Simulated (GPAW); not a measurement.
The system is Ga3Se.

```xyz
4
Lattice="4.4325 0.0000 0.0000 0.0000 4.4325 0.0000 0.0000 0.0000 4.4325" Properties=species:S:1:pos:R:3 pbc="T T T"
Se    0.0000    0.0000    0.0000
Ga    2.2162    2.2162    0.0000
Ga    2.2162    0.0000    2.2162
Ga    0.0000    2.2162    2.2162
```

The cell comes from a database or a generator and needn't be the stable form of this composition.

- Program: GPAW 26.7.0
- Task: relaxation of cell and atoms
- Functional: PBEsol
- Dispersion: D3(BJ)
- Potentials or basis: PAW data sets generated in the run's folder for this functional
- Cutoff: 600 eV
- Basis: pw
- k mesh: 6 × 6 × 6
- Occupations: fermi-dirac, width 0.05 eV
- Spin: no spin polarisation

At the start: pressure -6.0 GPa; volume 21.77 Å³/atom.

Q: Where does the relaxation end?

A: Over 5 steps the energy falls by 60.1 meV/atom and the volume is 18.95 Å³/atom (-13.0 %); space group Pm-3m (No. 221, to 0.05 Å).

Step by step:
```tsv
step	energy change (eV)	largest force (eV/Å)	pressure (GPa)	volume (Å³)
1	0.0000	0.0000	-6.00	87.08
2	-0.0279	0.0000	-5.75	86.33
3	-0.2344	0.0000	1.24	74.30
4	-0.2404	0.0000	-0.21	76.07
5	-0.2405	0.0000	0.00	75.80
```

Final structure:
```
Se Ga
1.0
     4.23212    0.00000    0.00000
     0.00000    4.23212    0.00000
     0.00000    0.00000    4.23212
Se Ga
1 3
Direct
  0.00000 0.00000 0.00000
  0.50000 0.50000 0.00000
  0.50000 0.00000 0.50000
  0.00000 0.50000 0.50000
```

Caveat: the real-space grid changes only in steps as the cell moves; pairwise dispersion overbinds metals, which lowers pressure and volume.

Cost: the PBEsol+D3(BJ) cell relaxation behind this (4 atoms in its input) took 86 s (wall time) on one thread of Arm Neoverse V1. The host was shared with other jobs.
